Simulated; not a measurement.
# MnGa4: tests of the settings, part 3 of 4

The task, for MnGa4: test the mixing step.

DFT r2SCAN, scalar-relativistic, plane waves, PAW. The steps go on from the part before.

## 5. Mixing step set to 0.6

Contents of input.yaml:

```yaml
crystal:
  lattice:
    - [-2.77186439, 2.77186439, 2.77186439]
    - [2.77186439, -2.77186439, 2.77186439]
    - [2.77186439, 2.77186439, -2.77186439]
  atoms:
    - { symbol: Mn, position: [0.0, 0.0, 0.0], spin: 1.26 }
    - { symbol: Ga, position: [0.0, 0.0, 0.5] }
    - { symbol: Ga, position: [0.0, 0.5, 0.0] }
    - { symbol: Ga, position: [0.5, 0.0, 0.0] }
    - { symbol: Ga, position: [0.5, 0.5, 0.5] }
basis:
  ecutwfc: 500
kpoints:
  mp_grid: { grid: [10, 10, 10] }
hamiltonian:
  xc: r2scan
scf:
  occupations: { method: gaussian, width: 0.1 }
  mixing: { beta: 0.6 }
  max_iter: 120
  lower_state_search: "off"
  initial_density: { chi_scale: 0, normalization: atom }
output:
  forces: true
  stress: true
  eigenvalues: true
  populations: true
magnetization:
  spin_polarized: true
```

Started as:

```
dft run input.yaml --threads 1 --pin off --max-ram 2560MiB --backend cpu --events-out ev --progress --plain --runs-dir out
```

Output:

```text
Warning: RAYON_NUM_THREADS=1 ignored (pool sized by the plan → 1); use --threads N
Engine: dft, aarch64-unknown-linux-gnu
Pseudopotentials: kind: paw
Pseudopotential: Mn, paw, valence charge 15, recommended cutoff 500 eV (meta_gga), Mn.paw
Pseudopotential: Ga, paw, valence charge 13, recommended cutoff 500 eV (meta_gga), Ga.paw
Functional definition: r2SCAN
  parameter k0 = 0.174
  parameter k1 = 0.065
  parameter a1 = 4.9479
  exchange = r2scan_x(k0 = k0, k1 = k1, a1 = a1)
  correlation = r2scan_c
Crystal: 5 atoms, lattice volume = 85.188 Å³
Basis set: ecut = 500 eV, 2171 PW (Γ), exchange–correlation on 144×144×144 points (64 copies of the dense FFT grid, shifted against one another)
Bands: 41, of which v1, the nominal top of the filled ones, is band 34 counted from 1 (33 counted from 0)
Symmetry: 48 space group operations
Space group: Im-3m (ITA 229), of the structure as read, at distance tolerance 4.4e-5 Å
Magnetic group: BNS 229.140 (UNI 1642), of the structure as read, at distance tolerance 4.4e-5 Å
k-points: 47 of 1000
Non-local potential: Mn, projectors of the file, l = 0: 3, l = 1: 2, l = 2: 3, l = 3: 1
Non-local potential: Ga, projectors of the file, l = 0: 2, l = 1: 2, l = 2: 3, l = 3: 1
PAW form: soft (Blöchl's): semilocal exchange-correlation on the pseudo side does not see the compensation charge
PAW frozen core: Mn, regenerated for the run's functional (the file was generated under x = pbe(κ = 0.804, μ = 0.2195149727645171), c = pbe(β = 0.06672455060314922))
PAW frozen core: Ga, regenerated for the run's functional (the file was generated under x = pbe(κ = 0.804, μ = 0.2195149727645171), c = pbe(β = 0.06672455060314922))
PAW one-centre angular grid: Mn, 590 points (default); XC on 160 Gauss nodes
PAW one-centre angular grid: Ga, 590 points (default); XC on 160 Gauss nodes
Initial density: superposition of atomic densities (neutral atoms: chi_scale 0, normalization atom)
Starting moments: Σ|m| = 1.26 μB on 1 of 5 sites
Initial wavefunctions: pseudopotential atomic-orbital guess
Functional: x = r2scan, c = r2scan; τ floored in thin density (d = 2e-4 eV/Å³)
SCF iter   1: F=-19035.684077 eV  HF=-19068.846972 eV  |F-HF|=3.32e1  |Δ(HF+E_count)|=         —  Δρ=9.37e-2 (↑6.69e-2 ↓9.37e-2)  dr2=3.71e1  dr2_τ=1.49e-1  dr2_m=1.55e-1  M=0.788 μB ∫|m|=1.007 μB  β_m=0.60  ethr=3.10e-3  ⟨swp⟩=5.8  Hψ=13513  notcnv=0  defer=1
preconditioner: auto → Kerker (q_TF=auto, 2.621 Å⁻¹)  [metal: Δε(μ)=0.022 eV  Ē_g=14.361 eV  σ=0.100 eV  W_gap=0.12  n_scr=18 (ndim 8)  ℏωp=30.9 eV  f_vac=0.000  D(μ)=2.51/eV (n_scr^D=18)]
spin=Collinear: Kerker preconditioning applied to the charge; magnetization (m = ρ↑ − ρ↓) channel mixes plain (no charge-response kernel on spin).
SCF iter   2: F=-18996.981185 eV  HF=-19073.808119 eV  |F-HF|=7.68e1  |Δ(HF+E_count)|=    4.96e0  Δρ=1.85e-1 (↑1.85e-1 ↓1.31e-1)  dr2=8.35e1  dr2_τ=2.95e-1  dr2_m=5.97e-1  M=0.260 μB ∫|m|=0.441 μB  β_m=0.60  ethr=3.10e-3  ⟨swp⟩=4.0  Hψ=9869  notcnv=0  defer=169  κ⁻¹=1.0e0(r=1)
SCF iter   3: F=-19062.860726 eV  HF=-19066.021149 eV  |F-HF|=3.16e0  |Δ(HF+E_count)|=    7.79e0  Δρ=2.24e-2 (↑2.24e-2 ↓2.04e-2)  dr2=3.93e0  dr2_τ=6.74e-2  dr2_m=8.36e-3  M=0.530 μB ∫|m|=0.737 μB  β_m=1.00  ethr=3.10e-3  ⟨swp⟩=4.0  Hψ=9941  notcnv=0  defer=202  κ⁻¹=3.6e-4(r=2)
SCF iter   4: F=-19065.351564 eV  HF=-19065.684781 eV  |F-HF|=3.33e-1  |Δ(HF+E_count)|=   3.36e-1  Δρ=1.20e-2 (↑1.06e-2 ↓1.20e-2)  dr2=4.56e-1  dr2_τ=4.70e-3  dr2_m=3.11e-2  M=0.588 μB ∫|m|=0.866 μB  β_m=1.00  ethr=3.10e-3  ⟨swp⟩=2.9  Hψ=8922  notcnv=0  defer=185  κ⁻¹=4.0e-5(r=3)
SCF iter   5: F=-19065.422614 eV  HF=-19065.602362 eV  |F-HF|=1.80e-1  |Δ(HF+E_count)|=   8.24e-2  Δρ=1.12e-2 (↑6.53e-3 ↓1.12e-2)  dr2=2.30e-1  dr2_τ=4.08e-4  dr2_m=6.35e-3  M=0.645 μB ∫|m|=0.950 μB  β_m=1.00  ethr=6.81e-4  ⟨swp⟩=3.0  Hψ=8221  notcnv=0  defer=186  κ⁻¹=1.4e-5(r=4)
SCF iter   6: F=-19065.348789 eV  HF=-19065.617380 eV  |F-HF|=2.69e-1  |Δ(HF+E_count)|=   1.50e-2  Δρ=1.34e-2 (↑1.34e-2 ↓5.61e-3)  dr2=3.11e-1  dr2_τ=5.65e-4  dr2_m=1.28e-2  M=0.727 μB ∫|m|=1.051 μB  β_m=1.00  ethr=3.43e-4  ⟨swp⟩=2.2  Hψ=8008  notcnv=0  defer=190  κ⁻¹=4.5e-6(r=5)
SCF iter   7: F=-19065.561680 eV  HF=-19065.611794 eV  |F-HF|=5.01e-2  |Δ(HF+E_count)|=   5.59e-3  Δρ=7.70e-3 (↑7.70e-3 ↓1.28e-3)  dr2=6.89e-2  dr2_τ=6.06e-4  dr2_m=9.23e-3  M=0.778 μB ∫|m|=1.136 μB  β_m=1.00  ethr=3.43e-4  ⟨swp⟩=2.0  Hψ=5082  notcnv=0  defer=193  κ⁻¹=2.1e-7(r=6)
SCF iter   8: F=-19065.608538 eV  HF=-19065.617264 eV  |F-HF|=8.73e-3  |Δ(HF+E_count)|=   5.47e-3  Δρ=4.77e-3 (↑8.02e-4 ↓4.77e-3)  dr2=1.74e-2  dr2_τ=1.18e-4  dr2_m=5.22e-3  M=0.810 μB ∫|m|=1.207 μB  β_m=1.00  ethr=1.03e-4  ⟨swp⟩=2.0  Hψ=4900  notcnv=0  defer=193  κ⁻¹=3.8e-8(r=7)
SCF iter   9: F=-19065.622706 eV  HF=-19065.622660 eV  |F-HF|=4.62e-5  |Δ(HF+E_count)|=   5.40e-3  Δρ=3.37e-3 (↑3.37e-3 ↓9.74e-4)  dr2=4.94e-3  dr2_τ=5.26e-5  dr2_m=3.57e-3  M=0.832 μB ∫|m|=1.270 μB  β_m=2.40  ethr=2.60e-5  ⟨swp⟩=2.0  Hψ=5013  notcnv=0  defer=194
Mixer restart at iter 9: flushing history
spin-set hold released at iteration 9 (site moments contracting): the magnetisation degrees of freedom join the quasi-Newton model from the next iteration; the mixer history was flushed
SCF iter  10: F=-19065.597343 eV  HF=-19065.620106 eV  |F-HF|=2.28e-2  |Δ(HF+E_count)|=   2.55e-3  Δρ=3.94e-3 (↑3.94e-3 ↓2.16e-3)  dr2=3.76e-2  dr2_τ=1.01e-4  dr2_m=6.97e-4  M=0.842 μB ∫|m|=1.348 μB  β_m=2.40  ethr=7.38e-6  ⟨swp⟩=2.2  Hψ=7778  notcnv=0  defer=194  κ⁻¹=1.0e0(r=1)
SCF iter  11: F=-19065.630342 eV  HF=-19065.623365 eV  |F-HF|=6.98e-3  |Δ(HF+E_count)|=   3.26e-3  Δρ=2.91e-4 (↑2.91e-4 ↓2.38e-4)  dr2=2.78e-4  dr2_τ=8.07e-6  dr2_m=1.67e-5  M=0.844 μB ∫|m|=1.358 μB  β_m=2.40  ethr=7.38e-6  ⟨swp⟩=2.0  Hψ=7944  notcnv=0  defer=195  κ⁻¹=5.7e-3(r=2)
SCF iter  12: F=-19065.631224 eV  HF=-19065.629813 eV  |F-HF|=1.41e-3  |Δ(HF+E_count)|=   6.45e-3  Δρ=1.12e-3 (↑6.46e-4 ↓1.12e-3)  dr2=6.06e-4  dr2_τ=4.24e-6  dr2_m=5.89e-4  M=0.850 μB ∫|m|=1.394 μB  β_m=2.40  ethr=4.16e-7  ⟨swp⟩=2.2  Hψ=7569  notcnv=0  defer=195  κ⁻¹=9.9e-5(r=3)
SCF iter  13: F=-19065.632923 eV  HF=-19065.632720 eV  |F-HF|=2.03e-4  |Δ(HF+E_count)|=   2.91e-3  Δρ=2.26e-4 (↑1.55e-4 ↓2.26e-4)  dr2=1.86e-4  dr2_τ=3.18e-6  dr2_m=1.10e-5  M=0.863 μB ∫|m|=1.487 μB  β_m=2.40  ethr=4.16e-7  ⟨swp⟩=2.9  Hψ=7655  notcnv=0  defer=195  κ⁻¹=9.9e-5(r=4)
SCF iter  14: F=-19065.632672 eV  HF=-19065.632101 eV  |F-HF|=5.71e-4  |Δ(HF+E_count)|=   6.19e-4  Δρ=4.83e-4 (↑4.83e-4 ↓4.19e-4)  dr2=2.66e-5  dr2_τ=5.44e-7  dr2_m=1.55e-4  M=0.877 μB ∫|m|=1.599 μB  β_m=2.40  ethr=2.78e-7  ⟨swp⟩=3.0  Hψ=7917  notcnv=0  defer=194  κ⁻¹=6.1e-5(r=5)
SCF iter  15: F=-19065.632828 eV  HF=-19065.632386 eV  |F-HF|=4.41e-4  |Δ(HF+E_count)|=   2.85e-4  Δρ=4.33e-4 (↑3.06e-4 ↓4.33e-4)  dr2=2.76e-5  dr2_τ=9.42e-7  dr2_m=1.05e-4  M=0.875 μB ∫|m|=1.590 μB  β_m=2.40  ethr=3.97e-8  ⟨swp⟩=2.4  Hψ=6988  notcnv=0  defer=194  κ⁻¹=5.5e-5(r=6)
SCF iter  16: F=-19065.633127 eV  HF=-19065.633108 eV  |F-HF|=1.87e-5  |Δ(HF+E_count)|=   7.22e-4  Δρ=1.80e-4 (↑6.55e-5 ↓1.80e-4)  dr2=2.29e-5  dr2_τ=2.06e-7  dr2_m=1.06e-5  M=0.870 μB ∫|m|=1.546 μB  β_m=2.40  ethr=3.97e-8  ⟨swp⟩=3.0  Hψ=7298  notcnv=0  defer=194  κ⁻¹=2.4e-5(r=7)
SCF iter  17: F=-19065.633165 eV  HF=-19065.633162 eV  |F-HF|=3.48e-6  |Δ(HF+E_count)|=   5.36e-5  Δρ=6.71e-5 (↑6.71e-5 ↓4.26e-5)  dr2=1.43e-6  dr2_τ=2.83e-8  dr2_m=2.04e-6  M=0.867 μB ∫|m|=1.524 μB  β_m=2.40  ethr=3.42e-8  ⟨swp⟩=2.8  Hψ=7059  notcnv=0  defer=194  κ⁻¹=5.9e-6(r=8)
SCF iter  18: F=-19065.633165 eV  HF=-19065.633161 eV  |F-HF|=4.27e-6  |Δ(HF+E_count)|=   8.87e-7  Δρ=5.01e-5 (↑3.49e-5 ↓5.01e-5)  dr2=6.71e-7  dr2_τ=2.93e-8  dr2_m=1.32e-6  M=0.867 μB ∫|m|=1.523 μB  β_m=2.40  ethr=2.14e-9  ⟨swp⟩=2.0  Hψ=6824  notcnv=0  defer=194  κ⁻¹=7.5e-6(r=8)
SCF iter  19: F=-19065.633167 eV  HF=-19065.633167 eV  |F-HF|=3.16e-7  |Δ(HF+E_count)|=   6.83e-6  Δρ=2.54e-5 (↑1.04e-5 ↓2.54e-5)  dr2=1.26e-6  dr2_τ=5.84e-9  dr2_m=7.84e-8  M=0.867 μB ∫|m|=1.527 μB  β_m=2.40  ethr=1.00e-9  ⟨swp⟩=2.9  Hψ=7035  notcnv=0  defer=194  κ⁻¹=7.7e-5(r=8)
SCF iter  20: F=-19065.633167 eV  HF=-19065.633165 eV  |F-HF|=1.78e-6  |Δ(HF+E_count)|=   2.47e-6  Δρ=3.94e-5 (↑2.28e-5 ↓3.94e-5)  dr2=3.58e-7  dr2_τ=8.28e-9  dr2_m=7.51e-7  M=0.867 μB ∫|m|=1.525 μB  β_m=2.40  ethr=1.00e-9  ⟨swp⟩=2.2  Hψ=6853  notcnv=0  defer=194  κ⁻¹=2.9e-5(r=8)
iter 21 did not close the SCF: its close was put off for a magnetic moment that had not settled (scf_convergence_deferred on its scf_iter line)
SCF iter  21: F=-19065.633169 eV  HF=-19065.633169 eV  |F-HF|=9.93e-10  |Δ(HF+E_count)|=   3.54e-6  Δρ=5.59e-6 (↑2.27e-6 ↓5.59e-6)  dr2=3.67e-8  dr2_τ=4.61e-10  dr2_m=8.55e-9  M=0.867 μB ∫|m|=1.530 μB  β_m=2.40  ethr=1.49e-10  ⟨swp⟩=9.1  Hψ=20895  notcnv=0  κ⁻¹=5.0e-5(r=8)
SCF iter  22: F=-19065.633169 eV  HF=-19065.633169 eV  |F-HF|=1.95e-9  |Δ(HF+E_count)|=   4.15e-8  Δρ=1.06e-6 (↑8.55e-7 ↓1.06e-6)  dr2=6.61e-10  dr2_τ=6.91e-11  dr2_m=3.48e-10  M=0.867 μB ∫|m|=1.529 μB  ethr=5.47e-11  ⟨swp⟩=2.0  Hψ=12729  notcnv=0
SCF 1 converged in 22 iterations: F = -19065.633169 eV  dr2 = 6.61e-10
this state was not tested for a lower state beside it, because the mixer in use, unlike msr1, does not test its closes by its own steps (another_mixer; see scf.mixing.algorithm and scf.lower_state_search)
SCF converged after 22 iterations
Magnetization: 0.8674 μB (33.9337 up, 33.0663 down)
Absolute magnetization: 1.5219 μB (∫|ρ↑−ρ↓|, with the PAW one-centre terms)
Spin contamination: 0.1529 ħ² per cell (⟨S²⟩ above its minimum at these occupations)
Per-site moments (μB) at R_I (Å): [(1.1446238196045604, 0.990208303254001), (-0.03226502186796132, 0.990208303254001), (-0.0322650218679611, 0.990208303254001), (-0.03226502186796067, 0.990208303254001), (-0.03226502186796168, 0.990208303254001)]
Free energy (F): -19065.633169 eV
Harris-Foulkes:  -19065.633169 eV  (|F-HF|=1.95e-9)
Internal energy: -19065.625395 eV  (E = F + TS)
E sigma→0 (E₀):  -19065.629282 eV
Entropy (-TS):   -0.007773 eV (-1.555 meV/atom)
Fermi energy:    11.010250 eV
--- Per-component energies (eV) ---
  E_band       = -419.865687
  E_kinetic    = 772.120259
  E_local      = -9722.492205  (includes V_loc(G=0)·N_el)
  E_nonlocal   = 1938.437952
  E_hartree    = 4483.471692
  E_xc         = -363.174319
  E_vxc        = -406.042367  (∫ρ·V_xc dr)
  E_paw        = -9313.311356  (= ΣΔE_a)
  E_vpaw       = -1993.337218  (= ΣTr[D̂ρ^β])
  E_aug_tail   = -0.000143  (compensation charges beyond the density's cutoff)
  E_vtau       = 24.504234  (kinetic-family band-sum trace: ∫τ·v_τ [+ j·A + Jᵃ·Aᵃ] dr)
  E_ewald      = -6857.781953
  E_core_change = -2.895323  (= ΣΔE_core)
  E_smearing   = -0.007773  (= −TS)
  E_closure    = 0.000000  (closes the sum)
  Σ components = -19065.633169   (vs F -19065.633169, Δ=0.00e0)
--- Forces (eV/Å), atoms counted from 1 ---
  atom   1  Mn    -0.00000000     0.00000000    -0.00000000
  atom   2  Ga     0.00000000    -0.00000000     0.00000000
  atom   3  Ga     0.00000000     0.00000000     0.00000000
  atom   4  Ga     0.00000000    -0.00000000    -0.00000000
  atom   5  Ga     0.00000000    -0.00000000     0.00000000
  max |Σ_I F_I| component: 2.63e-29 eV/Å
--- Stress (GPa, compression-positive) ---
        0.174993       0.000000       0.000000
       -0.000000       0.174993       0.000000
       -0.000000      -0.000000       0.174993
  P = ⅓ Tr σ = 0.1750 GPa (1.750 kbar)
--- Band table (eV; the first three rows and the last of 94) ---
  k-point 0 ↑: bands = ["-71.9155", "-39.4324", "-39.4324", "-39.4324", "-4.7184", "-4.7184", "-4.6212", "-4.6111", "-4.6111", "-4.5433", "-4.5433", "-4.5433", "-4.3771", "-4.3771", "-4.3771", "-4.3674", "-4.3674", "-4.3674", "-4.2359", "-4.2359", "-4.2359", "-4.0844", "-4.0844", "-4.0844", "-0.4255", "6.8656", "6.8656", "6.8656", "8.9859", "8.9859", "9.0650", "9.0650", "9.0650", "9.9744", "9.9744", "9.9744", "12.4634", "12.4634", "12.4634", "14.9427", "15.7539"]
  k-point 1 ↑: bands = ["-71.9155", "-39.4325", "-39.4325", "-39.4324", "-4.7127", "-4.7059", "-4.6120", "-4.6038", "-4.6011", "-4.5461", "-4.5341", "-4.5338", "-4.3810", "-4.3769", "-4.3746", "-4.3732", "-4.3669", "-4.3667", "-4.2423", "-4.2387", "-4.2382", "-4.1020", "-4.0933", "-4.0925", "-0.3230", "6.5154", "6.6737", "6.7915", "8.7222", "8.8616", "8.8824", "9.0296", "9.0919", "10.0926", "10.2091", "10.2519", "12.5726", "12.7372", "12.7595", "15.2977", "15.9861"]
  k-point 2 ↑: bands = ["-71.9154", "-39.4329", "-39.4327", "-39.4324", "-4.6965", "-4.6696", "-4.5892", "-4.5821", "-4.5702", "-4.5542", "-4.5080", "-4.5071", "-4.3925", "-4.3902", "-4.3804", "-4.3737", "-4.3611", "-4.3587", "-4.2619", "-4.2468", "-4.2448", "-4.1522", "-4.1187", "-4.1156", "-0.0157", "5.5786", "6.2800", "6.6145", "8.1895", "8.7159", "8.7633", "8.9443", "8.9996", "10.4644", "10.5902", "10.7962", "13.0005", "13.1677", "13.5002", "16.2149", "16.4744"]
  k-point 46 ↓: bands = ["-70.2709", "-37.7976", "-37.7976", "-37.7976", "-4.6860", "-4.6860", "-4.6860", "-4.5697", "-4.5697", "-4.5697", "-4.4364", "-4.4364", "-4.4364", "-4.3866", "-4.3866", "-4.3866", "-4.3480", "-4.3480", "-4.3480", "-4.2587", "-4.2587", "-4.2120", "-4.0812", "-4.0812", "3.8809", "3.8809", "3.8809", "5.2133", "6.0822", "6.0822", "8.8846", "8.8846", "8.8846", "12.3714", "12.3714", "13.9185", "15.0412", "15.0412", "15.0412", "18.3913", "18.3913"]
--- Löwdin populations: 5 sites ---
  site symbol       q [e]    m [muB]
     0     Mn     14.5264     1.2135
     1     Ga     13.0842    -0.0826
     2     Ga     13.0842    -0.0826
     3     Ga     13.0842    -0.0826
     4     Ga     13.0842    -0.0826
  spilling = 0.002039 (of n_electrons = 67.000000)
```

Run time: 1.9 min. Hardware: 1 thread of Arm Neoverse V1, shared host; peak memory 0.77 GiB.

This run gives -3813.1259 eV/atom at zero smearing, pressure 0.17 GPa and no gap on the mesh. Site moments in spheres: Mn +1.14 μB; cell moment 0.87 μB. The log warns that the state wasn't tested for a lower one.

(Continued in part 4 of 4.)
